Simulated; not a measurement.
# HfPdSe4: what a guessed cell relaxes into, part 3 of 4

Where does this trial cell of HfPdSe4 go when cell and atoms are let free?

DFT PBE, scalar-relativistic, plane waves, PAW.

### 6 Final relaxation

The end of the coarse run is made exact in the group found at a tolerance of 0.06 Å and reduced to its primitive cell.

The input, input.yaml:

```yaml
crystal:
  lattice:
    - [0.0, 3.9537665073, 3.9537665073]
    - [3.9537665073, 0.0, 3.9537665073]
    - [3.9537665073, 3.9537665073, 0.0]
  atoms:
    - { symbol: Hf, position: [0.0, 0.0, 0.0] }
    - { symbol: Pd, position: [0.25, 0.25, 0.25] }
    - { symbol: Se, position: [0.6250317996, 0.6250317996, 0.6250317996] }
    - { symbol: Se, position: [0.6250317996, 0.6250317996, 0.1249046011] }
    - { symbol: Se, position: [0.1249046011, 0.6250317996, 0.6250317996] }
    - { symbol: Se, position: [0.6250317996, 0.1249046011, 0.6250317996] }
basis:
  ecutwfc: 420
kpoints:
  mp_grid: { grid: [8, 8, 8] }
hamiltonian:
  xc: pbe
scf:
  occupations: { method: gaussian, width: 0.1 }
output:
  forces: true
  stress: true
  eigenvalues: true
relax:
  adjacent_minimum: "off"
  f_tol: 0.01
  max_steps: 80
  cell: { stress_tol: 0.05 }
```

On the command line:

```sh
$ dft run input.yaml --threads 1 --pin off --max-ram 2560MiB --backend cpu --events-out ev --progress --plain --runs-dir out
```

Output:

```text
Warning: RAYON_NUM_THREADS=1 ignored (pool sized by the plan → 1); use --threads N
Engine: dft, x86_64-unknown-linux-gnu
Pseudopotentials: kind: paw
Pseudopotential: Hf, paw, valence charge 26, recommended cutoff 420 eV (normal), Hf.paw
Pseudopotential: Pd, paw, valence charge 18, recommended cutoff 420 eV (normal), Pd.paw
Pseudopotential: Se, paw, valence charge 16, recommended cutoff 420 eV (normal), Se.paw
Functional definition: PBE
  parameter kappa = 0.804
  parameter beta = 0.06672455060314922
  exchange = pbe_x(kappa = kappa, mu = beta*pi^2/3)
  correlation = pbe_c(beta = beta)
Crystal: 6 atoms, lattice volume = 123.613 Å³
Basis set: ecut = 420 eV, 2421 PW (Γ), exchange–correlation on 80×80×80 points (8 copies of the dense FFT grid, shifted against one another)
Bands: 65, of which v1, the nominal top of the filled ones, is band 54 counted from 1 (53 counted from 0)
Symmetry: 24 space group operations
Space group: F-43m (ITA 216), of the structure as read, at distance tolerance 5.0e-5 Å
k-points: 29 of 512 (time reversal used)
Non-local potential: Hf, projectors of the file, l = 0: 3, l = 1: 2, l = 2: 2, l = 3: 3
Non-local potential: Pd, projectors of the file, l = 0: 2, l = 1: 2, l = 2: 2, l = 3: 1
Non-local potential: Se, projectors of the file, l = 0: 2, l = 1: 2, l = 2: 3, l = 3: 1
PAW form: soft (Blöchl's): semilocal exchange-correlation on the pseudo side does not see the compensation charge
PAW one-centre angular grid: Hf, 590 points (default); XC on 64 Gauss nodes
PAW one-centre angular grid: Pd, 590 points (default); XC on 64 Gauss nodes
PAW one-centre angular grid: Se, 590 points (default); XC on 64 Gauss nodes
Initial density: superposition of atomic densities (neutral atoms: chi_scale 0, normalization atom), corrected by the library's trained network
Initial wavefunctions: pseudopotential atomic-orbital guess
Functional: x = pbe(κ = 0.804, μ = 0.2195149727645171), c = pbe(β = 0.06672455060314922)
SCF iter   1: F=—  HF=-44567.392511 eV  |F-HF|=—  |Δ(HF+E_count)|=         —  Δρ=4.45e-3  dr2=4.69e-2  ethr=1.77e-3  ⟨swp⟩=5.9  Hψ=6180  notcnv=0
preconditioner: auto → Kerker (q_TF=auto, 2.668 Å⁻¹)  [metal: Δε(μ)=0.033 eV  Ē_g=9.924 eV  σ=0.100 eV  W_gap=0.19  n_scr=50 (ndim 8)  ℏωp=24.1 eV  f_vac=0.000  D(μ)=5.32/eV (n_scr^D=58)]
SCF iter   2: F=—  HF=-44567.390353 eV  |F-HF|=—  |Δ(HF+E_count)|=   2.16e-3  Δρ=2.68e-3  dr2=1.94e-2  ethr=4.34e-5  ⟨swp⟩=1.2  Hψ=2188  notcnv=0
SCF iter   3: F=—  HF=-44567.387730 eV  |F-HF|=—  |Δ(HF+E_count)|=   2.62e-3  Δρ=4.83e-4  dr2=2.04e-4  ethr=1.79e-5  ⟨swp⟩=2.0  Hψ=2477  notcnv=0
SCF iter   4: F=—  HF=-44567.387499 eV  |F-HF|=—  |Δ(HF+E_count)|=   2.31e-4  Δρ=3.33e-4  dr2=6.90e-5  ethr=1.89e-7  ⟨swp⟩=2.8  Hψ=3425  notcnv=0
SCF iter   5: F=—  HF=-44567.387503 eV  |F-HF|=—  |Δ(HF+E_count)|=   4.05e-6  Δρ=1.07e-4  dr2=1.20e-5  ethr=6.39e-8  ⟨swp⟩=2.3  Hψ=2443  notcnv=0
SCF iter   6: F=—  HF=-44567.387503 eV  |F-HF|=—  |Δ(HF+E_count)|=   1.09e-7  Δρ=3.05e-5  dr2=1.40e-6  ethr=1.11e-8  ⟨swp⟩=2.0  Hψ=3133  notcnv=0
SCF iter   7: F=—  HF=-44567.387502 eV  |F-HF|=—  |Δ(HF+E_count)|=   3.64e-7  Δρ=9.28e-6  dr2=1.12e-7  ethr=1.30e-9  ⟨swp⟩=2.0  Hψ=3323  notcnv=0
SCF iter   8: F=-44567.387502 eV  HF=-44567.387502 eV  |F-HF|=1.08e-8  |Δ(HF+E_count)|=   5.06e-8  Δρ=3.05e-6  dr2=1.42e-8  ethr=9.26e-11  ⟨swp⟩=7.3  Hψ=7265  notcnv=0
SCF 1 converged in 8 iterations: F = -44567.387502 eV  dr2 = 1.42e-8
relax step   1: F+E_penalty+E_count = -44567.38750228 eV  Δ(F+E_penalty+E_count) = +0.000e0 eV  max|allowed force component| = 3.127e-2 eV/Å  Δτ_max = 0.0000 Å  P = -1.293 GPa  Ω = 123.613 Å³  (8 SCF iters, dr2 threshold 1.00e-7 eV, accepted)
Crystal: 6 atoms, lattice volume = 120.390 Å³
Basis set: ecut = 420 eV, 2397 PW (Γ), exchange–correlation on 80×80×80 points (8 copies of the dense FFT grid, shifted against one another)
Initial density: handed on by an earlier stage of this run
Initial wavefunctions: those handed on with the density
iter 1 solved again at ethr=1.40e-4 eV; its pass at ethr=3.10e-3 eV (dr2=1.51e-1 eV) is discarded
SCF iter   1: F=—  HF=-44567.413308 eV  |F-HF|=—  |Δ(HF+E_count)|=         —  Δρ=6.22e-3  dr2=1.51e-1  ethr=1.40e-4  ⟨swp⟩=1.0  Hψ=7599  notcnv=0
preconditioner: auto → Kerker (q_TF=auto, 2.679 Å⁻¹)  [metal: Δε(μ)=0.012 eV  Ē_g=10.037 eV  σ=0.100 eV  W_gap=0.07  n_scr=50 (ndim 8)  ℏωp=24.4 eV  f_vac=0.000  D(μ)=5.16/eV (n_scr^D=58)]
SCF iter   2: F=—  HF=-44567.401023 eV  |F-HF|=—  |Δ(HF+E_count)|=   1.23e-2  Δρ=3.43e-3  dr2=5.07e-2  ethr=1.40e-4  ⟨swp⟩=1.0  Hψ=1885  notcnv=0
SCF iter   3: F=—  HF=-44567.394779 eV  |F-HF|=—  |Δ(HF+E_count)|=   6.24e-3  Δρ=7.28e-4  dr2=1.98e-3  ethr=4.70e-5  ⟨swp⟩=1.6  Hψ=1923  notcnv=0
SCF iter   4: F=—  HF=-44567.394117 eV  |F-HF|=—  |Δ(HF+E_count)|=   6.61e-4  Δρ=3.63e-4  dr2=1.56e-4  ethr=1.84e-6  ⟨swp⟩=2.0  Hψ=3326  notcnv=0
SCF iter   5: F=—  HF=-44567.394154 eV  |F-HF|=—  |Δ(HF+E_count)|=   3.68e-5  Δρ=1.24e-4  dr2=1.53e-5  ethr=1.44e-7  ⟨swp⟩=2.0  Hψ=3324  notcnv=0
SCF iter   6: F=—  HF=-44567.394151 eV  |F-HF|=—  |Δ(HF+E_count)|=   3.53e-6  Δρ=2.79e-5  dr2=1.34e-6  ethr=1.42e-8  ⟨swp⟩=2.0  Hψ=3400  notcnv=0
SCF iter   7: F=-44567.394150 eV  HF=-44567.394151 eV  |F-HF|=3.79e-7  |Δ(HF+E_count)|=   9.98e-8  Δρ=1.50e-5  dr2=5.52e-7  ethr=5.56e-10  ⟨swp⟩=5.1  Hψ=6681  notcnv=0
SCF 2 converged in 7 iterations: F = -44567.394150 eV  dr2 = 5.52e-7
relax step   2: F+E_penalty+E_count = -44567.39415026 eV  Δ(F+E_penalty+E_count) = -6.648e-3 eV  max|allowed force component| = 3.156e-2 eV/Å  Δτ_max = 0.0050 Å  P = +0.726 GPa  Ω = 120.390 Å³  energy of the carried Pulay correction = +4.175e-4 eV  (7 SCF iters, dr2 threshold 6.00e-7 eV, accepted)
Crystal: 6 atoms, lattice volume = 121.529 Å³
iter 1 solved again at ethr=1.70e-5 eV; its pass at ethr=3.10e-3 eV (dr2=1.83e-2 eV) is discarded
SCF iter   1: F=—  HF=-44567.399199 eV  |F-HF|=—  |Δ(HF+E_count)|=         —  Δρ=2.16e-3  dr2=1.85e-2  ethr=1.70e-5  ⟨swp⟩=2.0  Hψ=5920  notcnv=0
preconditioner: auto → Kerker (q_TF=auto, 2.675 Å⁻¹)  [metal: Δε(μ)=0.024 eV  Ē_g=9.995 eV  σ=0.100 eV  W_gap=0.14  n_scr=50 (ndim 8)  ℏωp=24.3 eV  f_vac=0.000  D(μ)=5.02/eV (n_scr^D=50)]
SCF iter   2: F=—  HF=-44567.397609 eV  |F-HF|=—  |Δ(HF+E_count)|=   1.59e-3  Δρ=1.19e-3  dr2=6.25e-3  ethr=1.70e-5  ⟨swp⟩=1.0  Hψ=1885  notcnv=0
SCF iter   3: F=—  HF=-44567.396842 eV  |F-HF|=—  |Δ(HF+E_count)|=   7.66e-4  Δρ=2.41e-4  dr2=1.93e-4  ethr=5.79e-6  ⟨swp⟩=2.0  Hψ=2274  notcnv=0
SCF iter   4: F=—  HF=-44567.396738 eV  |F-HF|=—  |Δ(HF+E_count)|=   1.04e-4  Δρ=1.31e-4  dr2=1.77e-5  ethr=1.79e-7  ⟨swp⟩=2.0  Hψ=3374  notcnv=0
SCF iter   5: F=—  HF=-44567.396744 eV  |F-HF|=—  |Δ(HF+E_count)|=   5.47e-6  Δρ=3.74e-5  dr2=1.56e-6  ethr=1.64e-8  ⟨swp⟩=2.0  Hψ=3410  notcnv=0
SCF iter   6: F=-44567.396743 eV  HF=-44567.396743 eV  |F-HF|=7.96e-8  |Δ(HF+E_count)|=   4.15e-7  Δρ=7.26e-6  dr2=1.07e-7  ethr=5.56e-10  ⟨swp⟩=5.0  Hψ=7549  notcnv=0
SCF 3 converged in 6 iterations: F = -44567.396743 eV  dr2 = 1.07e-7
relax step   3: F+E_penalty+E_count = -44567.39674308 eV  Δ(F+E_penalty+E_count) = -2.593e-3 eV  max|allowed force component| = 1.215e-3 eV/Å  Δτ_max = 0.0025 Å  P = -0.022 GPa  Ω = 121.529 Å³  energy of the carried Pulay correction = +2.688e-4 eV  (6 SCF iters, dr2 threshold 6.00e-7 eV, accepted)
Initial wavefunctions: pseudopotential atomic-orbital guess (no wavefunctions were taken with the density)
iter 1 solved again at ethr=3.10e-8 eV; its pass at ethr=3.10e-3 eV (dr2=3.35e-5 eV) is discarded
SCF iter   1: F=—  HF=-44567.396430 eV  |F-HF|=—  |Δ(HF+E_count)|=         —  Δρ=2.02e-5  dr2=1.78e-7  ethr=3.10e-8  ⟨swp⟩=3.0  Hψ=11382  notcnv=0
preconditioner: auto → Kerker (q_TF=auto, 2.675 Å⁻¹)  [metal: Δε(μ)=0.018 eV  Ē_g=10.000 eV  σ=0.100 eV  W_gap=0.10  n_scr=50 (ndim 8)  ℏωp=24.3 eV  f_vac=0.000  D(μ)=5.04/eV (n_scr^D=50)]
SCF iter   2: F=—  HF=-44567.396434 eV  |F-HF|=—  |Δ(HF+E_count)|=   4.08e-6  Δρ=1.29e-5  dr2=1.29e-7  ethr=1.64e-10  ⟨swp⟩=2.1  Hψ=3450  notcnv=0
SCF iter   3: F=—  HF=-44567.396434 eV  |F-HF|=—  |Δ(HF+E_count)|=   1.65e-8  Δρ=6.83e-6  dr2=4.58e-8  ethr=1.20e-10  ⟨swp⟩=2.0  Hψ=2091  notcnv=0
SCF iter   4: F=—  HF=-44567.396434 eV  |F-HF|=—  |Δ(HF+E_count)|=  9.75e-10  Δρ=1.48e-6  dr2=5.75e-9  ethr=4.24e-11  ⟨swp⟩=2.0  Hψ=3414  notcnv=0
SCF iter   5: F=—  HF=-44567.396434 eV  |F-HF|=—  |Δ(HF+E_count)|=  1.60e-10  Δρ=6.08e-7  dr2=8.95e-10  ethr=5.32e-12  ⟨swp⟩=2.0  Hψ=3046  notcnv=0
SCF iter   6: F=—  HF=-44567.396434 eV  |F-HF|=—  |Δ(HF+E_count)|=  1.46e-11  Δρ=2.06e-7  dr2=9.40e-11  ethr=1.00e-12  ⟨swp⟩=2.0  Hψ=3378  notcnv=0
SCF iter   7: F=-44567.396434 eV  HF=-44567.396434 eV  |F-HF|=2.18e-11  |Δ(HF+E_count)|=  7.28e-12  Δρ=8.29e-8  dr2=1.86e-11  ethr=1.00e-12  ⟨swp⟩=4.4  Hψ=6453  notcnv=0
SCF 4 converged in 7 iterations: F = -44567.396434 eV  dr2 = 1.86e-11
relax step   4: F+E_penalty+E_count = -44567.39643420 eV  Δ(F+E_penalty+E_count) = +3.089e-4 eV  max|allowed force component| = 1.262e-3 eV/Å  Δτ_max = 0.0000 Å  P = -0.020 GPa  Ω = 121.529 Å³  stress off target by 1.95e-2 GPa  SCF on the basis re-selected at this cell (its energy is not comparable with the rows above)  (7 SCF iters)
basis re-selected at this cell: Δ(F+E_penalty+E_count) = +3.089e-4 eV, ΔP = +0.002 GPa vs the last step (what re-selecting the basis moved, of the pressure what is left beyond the Pulay correction that the steps carried, after the strain that the cell walked since its last selection, with what the two solves' SCF thresholds leave and, on support functions, any second-order correction that the steps lacked; it is no measure of the basis error at this ecutwfc). This SCF's stress stands 1.95e-2 GPa from its target on what of the cell is left free (relax.cell.stress_tol is 5.00e-2 GPa) and its largest allowed force component is 1.26e-3 eV/Å (relax.f_tol is 1.00e-2 eV/Å): within both
SCF converged after 7 iterations
Free energy (F): -44567.396434 eV
Harris-Foulkes:  -44567.396434 eV  (|F-HF|=2.18e-11)
Internal energy: -44567.371239 eV  (E = F + TS)
E sigma→0 (E₀):  -44567.383836 eV
Entropy (-TS):   -0.025196 eV (-4.199 meV/atom)
Fermi energy:    14.233892 eV
--- Per-component energies (eV) ---
  E_band       = -1606.045335
  E_kinetic    = 1402.830775
  E_local      = -15767.536568  (includes V_loc(G=0)·N_el)
  E_nonlocal   = -3402.028898
  E_hartree    = 7529.633909
  E_xc         = -881.525776
  E_vxc        = -865.289724  (∫ρ·V_xc dr)
  E_paw        = -18324.905311  (= ΣΔE_a)
  E_vpaw       = 1966.713362  (= ΣTr[D̂ρ^β])
  E_aug_tail   = -0.002068  (compensation charges beyond the density's cutoff)
  E_ewald      = -15123.837302
  E_smearing   = -0.025196  (= −TS)
  E_closure    = -0.000000  (closes the sum)
  Σ components = -44567.396434   (vs F -44567.396434, Δ=0.00e0)
--- Forces (eV/Å), atoms counted from 1 ---
  atom   1  Hf     0.00000000    -0.00000000     0.00000000
  atom   2  Pd    -0.00000000     0.00000000     0.00000000
  atom   3  Se    -0.00126202    -0.00126202    -0.00126202
  atom   4  Se     0.00126202     0.00126202    -0.00126202
  atom   5  Se    -0.00126202     0.00126202     0.00126202
  atom   6  Se     0.00126202    -0.00126202     0.00126202
  max |Σ_I F_I| component: 5.81e-17 eV/Å
--- Stress (GPa, compression-positive) ---
       -0.019507       0.000000       0.000000
        0.000000      -0.019507       0.000000
        0.000000       0.000000      -0.019507
  P = ⅓ Tr σ = -0.0195 GPa (-0.195 kbar)
--- Band table (eV; the first three rows and the last of 29) ---
  k-point 0: bands = ["-69.2272", "-49.7844", "-34.9960", "-34.9960", "-34.9960", "-34.7205", "-34.7003", "-34.7003", "-34.7003", "-34.6882", "-34.6882", "-34.6787", "-34.6787", "-34.6787", "-34.6592", "-34.6592", "-34.6592", "-34.6063", "-34.6063", "-34.6063", "-34.6032", "-34.6032", "-34.5981", "-34.5981", "-34.5981", "-18.3134", "-18.3134", "-18.3134", "-2.6146", "0.2195", "0.2195", "0.2195", "0.2292", "0.2292", "0.2292", "0.2349", "1.6193", "1.6193", "1.6193", "5.4119", "7.8412", "7.8412", "7.8412", "8.9399", "8.9399", "11.8355", "12.4249", "12.4249", "12.4249", "13.1081", "13.1081", "15.2756", "15.2756", "15.2756", "15.4309", "15.4309", "15.4309", "16.4572", "16.4572", "16.5909", "16.5909", "16.5909", "17.2276", "17.2276", "17.2276"]
  k-point 1: bands = ["-69.2272", "-49.7844", "-34.9960", "-34.9960", "-34.9959", "-34.7197", "-34.7003", "-34.6999", "-34.6999", "-34.6877", "-34.6877", "-34.6795", "-34.6786", "-34.6786", "-34.6601", "-34.6601", "-34.6592", "-34.6063", "-34.6061", "-34.6061", "-34.6032", "-34.6032", "-34.5984", "-34.5984", "-34.5981", "-18.3137", "-18.3135", "-18.3135", "-2.5388", "0.2185", "0.2200", "0.2200", "0.2290", "0.2290", "0.2292", "0.2349", "1.3171", "1.5974", "1.5974", "5.7433", "7.8445", "7.9482", "7.9482", "9.0273", "9.0273", "12.1575", "12.3657", "12.3657", "12.4232", "13.0570", "13.0570", "14.7480", "14.7480", "14.7731", "15.4439", "15.5044", "15.5044", "16.0025", "16.1173", "16.1173", "16.9415", "16.9415", "17.0791", "17.5254", "17.5254"]
  k-point 2: bands = ["-69.2272", "-49.7844", "-34.9959", "-34.9959", "-34.9959", "-34.7178", "-34.7003", "-34.6990", "-34.6990", "-34.6862", "-34.6862", "-34.6815", "-34.6782", "-34.6782", "-34.6627", "-34.6627", "-34.6592", "-34.6064", "-34.6056", "-34.6056", "-34.6032", "-34.6032", "-34.5992", "-34.5992", "-34.5981", "-18.3142", "-18.3135", "-18.3135", "-2.3247", "0.2120", "0.2212", "0.2212", "0.2285", "0.2285", "0.2292", "0.2345", "0.6807", "1.5460", "1.5460", "6.2961", "8.1458", "8.1917", "8.1917", "9.3296", "9.3296", "12.1483", "12.1483", "12.1896", "12.9589", "12.9589", "13.0482", "13.8237", "13.8237", "14.0426", "14.7115", "15.4759", "15.4868", "15.4868", "15.8989", "15.8989", "16.9859", "16.9859", "17.0131", "18.4621", "18.4621"]
  k-point 28: bands = ["-69.2272", "-49.7844", "-34.9959", "-34.9959", "-34.9959", "-34.7079", "-34.7077", "-34.6951", "-34.6951", "-34.6857", "-34.6855", "-34.6790", "-34.6789", "-34.6717", "-34.6715", "-34.6657", "-34.6657", "-34.6055", "-34.6055", "-34.6035", "-34.6035", "-34.6021", "-34.6020", "-34.6000", "-34.6000", "-18.3146", "-18.3143", "-18.3140", "-1.1151", "-1.0945", "0.2230", "0.2241", "0.2247", "0.2261", "0.2269", "0.2286", "0.2338", "1.3080", "1.3403", "8.3551", "8.3667", "8.4123", "8.7012", "10.5996", "10.6459", "11.0241", "11.0464", "12.0751", "12.3466", "12.5813", "12.7217", "12.8938", "13.4069", "14.0225", "14.1423", "14.3211", "14.8643", "15.5774", "15.7769", "15.9607", "16.4277", "16.9753", "18.1247", "18.9023", "19.8405"]
--- Relaxed structure (3 steps of the walk, 3 accepted, 1 SCFs on fresh bases) ---
  F+E_penalty+E_count = -44567.39643420 eV   max|allowed force component| = 1.262e-3 eV/Å   (the final SCF, on the basis selected at the relaxed cell)
  cell:  # Å, volume = 121.5289 Å³
    - [-1.6814727708555442e-33, 3.9314232403010365, 3.9314232403010365]
    - [3.9314232403010365, -3.9743901856585595e-33, 3.9314232403010365]
    - [3.9314232403010365, 3.9314232403010365, -7.999734091646076e-33]
  atoms:
    - { symbol: Hf, position: [8.68275804925575e-18, 8.600492024910325e-18, 8.710180057370893e-18] }
    - { symbol: Pd, position: [0.25, 0.25, 0.25] }
    - { symbol: Se, position: [0.6248495221420783, 0.6248495221420783, 0.6248495221420783] }
    - { symbol: Se, position: [0.6248495221420783, 0.6248495221420783, 0.12545143357376498] }
    - { symbol: Se, position: [0.12545143357376498, 0.6248495221420783, 0.6248495221420783] }
    - { symbol: Se, position: [0.6248495221420783, 0.12545143357376498, 0.6248495221420783] }
```

It took 33 s on 1 thread of AMD EPYC 9R45 (Zen 5), shared host; peak memory 0.55 GiB.

Relaxation path:

```csv
step,energy from step 1 (eV/cell),largest force component (eV/Å),pressure (GPa),volume (Å³)
1,0.0000,0.0313,-1.29,123.61
2,-0.0066,0.0316,0.73,120.39
3,-0.0092,0.0012,-0.02,121.53
4,-0.0089,0.0013,-0.02,121.53
```

Step 1 is the start. Step 4 repeats the geometry before it on a plane-wave basis chosen anew for that cell, so its energy need not be comparable with the rows above.

Lengths and angles in the start's conventional setting:

|  | before | after | change |
| --- | --- | --- | --- |
| a (Å) | 7.908 | 7.863 | -0.6 % |
| b (Å) | 7.908 | 7.863 | -0.6 % |
| c (Å) | 7.908 | 7.863 | -0.6 % |
| volume (Å³/atom) | 20.60 | 20.25 | -1.7 % |
| shortest distance (Å) | 2.795 | 2.777 | -0.7 % |
| space group (0.01 Å) | F-43m | F-43m | same |

Forces and stress were held to the start's 24 operations: a distortion of lower symmetry was not tested.

[end of part 3 of 4]
